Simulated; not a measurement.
# Y2InNi2: one candidate structure

Where does Y2InNi2 go from the start given, structure listed in a database for this formula (P4/mbm, No. 127)?

Method: DFT PBE, scalar-relativistic, plane waves, PAW.

**1. The system as given**

The structure is tetragonal, space group P4/mbm (No. 127). Conventional cell: a = 7.338 Å, b = 7.338 Å, c = 3.651 Å, α = 90.00°, β = 90.00°, γ = 90.00°. Y (site symmetry m2m) is surrounded by 6 Ni at 2.81 to 2.86 Å. Around In (site symmetry 4/m) lie 4 Ni at 2.94 Å and 8 Y at 3.26 Å. Ni (site symmetry m2m) has 1 Ni at 2.43 Å and 6 Y at 2.81 to 2.86 Å and 2 In at 2.94 Å in its first shell of neighbours.

Coordinates:

```cif
data_structure
_symmetry_space_group_name_H-M 'P4/mbm'
_symmetry_Int_Tables_number 127
_cell_length_a 7.3377
_cell_length_b 7.3377
_cell_length_c 3.6506
_cell_angle_alpha 90.000
_cell_angle_beta 90.000
_cell_angle_gamma 90.000
_cell_volume 196.56
loop_
_atom_site_label
_atom_site_type_symbol
_atom_site_symmetry_multiplicity
_atom_site_Wyckoff_symbol
_atom_site_fract_x
_atom_site_fract_y
_atom_site_fract_z
_atom_site_occupancy
Y1 Y 4 h 0.17715 0.67715 0.50000 1
In1 In 2 a 0.50000 0.50000 0.00000 1
Ni1 Ni 4 g 0.61703 0.11703 0.00000 1
```

**2. Quick check of gap, pressure and forces**

input.yaml

```yaml
crystal:
  lattice:
    - [7.3376822, 0.0, 0.0]
    - [0.0, 7.3376822, 0.0]
    - [0.0, 0.0, 3.65064423]
  atoms:
    - { symbol: "Y", position: [0.17715046, 0.67715046, 0.5] }
    - { symbol: "Y", position: [0.82284954, 0.32284954, 0.5] }
    - { symbol: "Y", position: [0.32284954, 0.17715046, 0.5] }
    - { symbol: "Y", position: [0.67715046, 0.82284954, 0.5] }
    - { symbol: In, position: [0.5, 0.5, 0.0] }
    - { symbol: In, position: [0.0, 0.0, 0.0] }
    - { symbol: Ni, position: [0.6170343, 0.1170343, 0.0], spin: 2.0 }
    - { symbol: Ni, position: [0.3829657, 0.8829657, 0.0], spin: 2.0 }
    - { symbol: Ni, position: [0.8829657, 0.6170343, 0.0], spin: 2.0 }
    - { symbol: Ni, position: [0.1170343, 0.3829657, 0.0], spin: 2.0 }
basis:
  ecutwfc: 420
kpoints:
  mp_grid: { grid: [4, 4, 6] }
hamiltonian:
  xc: pbe
scf:
  occupations: { method: gaussian, width: 0.1 }
  lower_state_search: "off"
output:
  forces: true
  stress: true
  eigenvalues: true
  populations: true
magnetization:
  spin_polarized: true
```

Launch:

```
dft run input.yaml --threads 1 --pin off --max-ram 2560MiB --backend cpu --events-out ev --progress --plain --runs-dir out
```

Log (excerpt; [...] marks lines left out):

```text
[...]
SCF converged after 16 iterations
Magnetization: -0.0000 μB (71.0000 up, 71.0000 down)
Absolute magnetization: 0.0000 μB (∫|ρ↑−ρ↓|, with the PAW one-centre terms)
Spin contamination: 0.0000 ħ² per cell (⟨S²⟩ above its minimum at these occupations)
[...]
Free energy (F): -49954.418366 eV
[...]
E sigma→0 (E₀):  -49954.402829 eV
Entropy (-TS):   -0.031073 eV (-3.107 meV/atom)
Fermi energy:    13.139934 eV
[...]
--- Forces (eV/Å), atoms counted from 1 ---
  atom   1  Y      0.00362244     0.00362244     0.00000000
  atom   2  Y     -0.00362244    -0.00362244     0.00000000
  atom   3  Y     -0.00362244     0.00362244     0.00000000
[...]
  atom   8  Ni    -0.07341601    -0.07341601     0.00000000
[...]
--- Stress (GPa, compression-positive) ---
        2.896362       0.000000       0.000000
        0.000000       2.896362       0.000000
        0.000000       0.000000       1.982158
  P = ⅓ Tr σ = 2.5916 GPa (25.916 kbar)
--- Band table (eV; the first three rows and the last of 48) ---
[...]
--- Löwdin populations: 10 sites ---
  site symbol       q [e]    m [muB]
     0      Y     10.8130    -0.0000
     1      Y     10.8130    -0.0000
     2      Y     10.8130    -0.0000
     3      Y     10.8130    -0.0000
     4     In     13.5981    -0.0000
     5     In     13.5981    -0.0000
     6     Ni     17.7189     0.0000
     7     Ni     17.7189     0.0000
     8     Ni     17.7189     0.0000
     9     Ni     17.7189     0.0000
  spilling = 0.004761 (of n_electrons = 142.000000)
```

It took 3.7 min on 1 thread of Arm Neoverse N1, shared host; peak memory 0.9 GiB.

By site:

```
atom  Löwdin electrons
  Y1             10.81
  Y2             10.81
  Y3             10.81
  Y4             10.81
 In5             13.60
 In6             13.60
 Ni7             17.72
 Ni8             17.72
 Ni9             17.72
Ni10             17.72
```

The Löwdin counts miss 0.67 of the 142 electrons, which the atomic orbitals do not span, so they are no charges.

From the probe: pressure 2.6 GPa, largest force 0.10 eV/Å, gap on this mesh none (metal). By this gap the next run takes a mesh of 6×6×10.

[end of part 1 of 3]
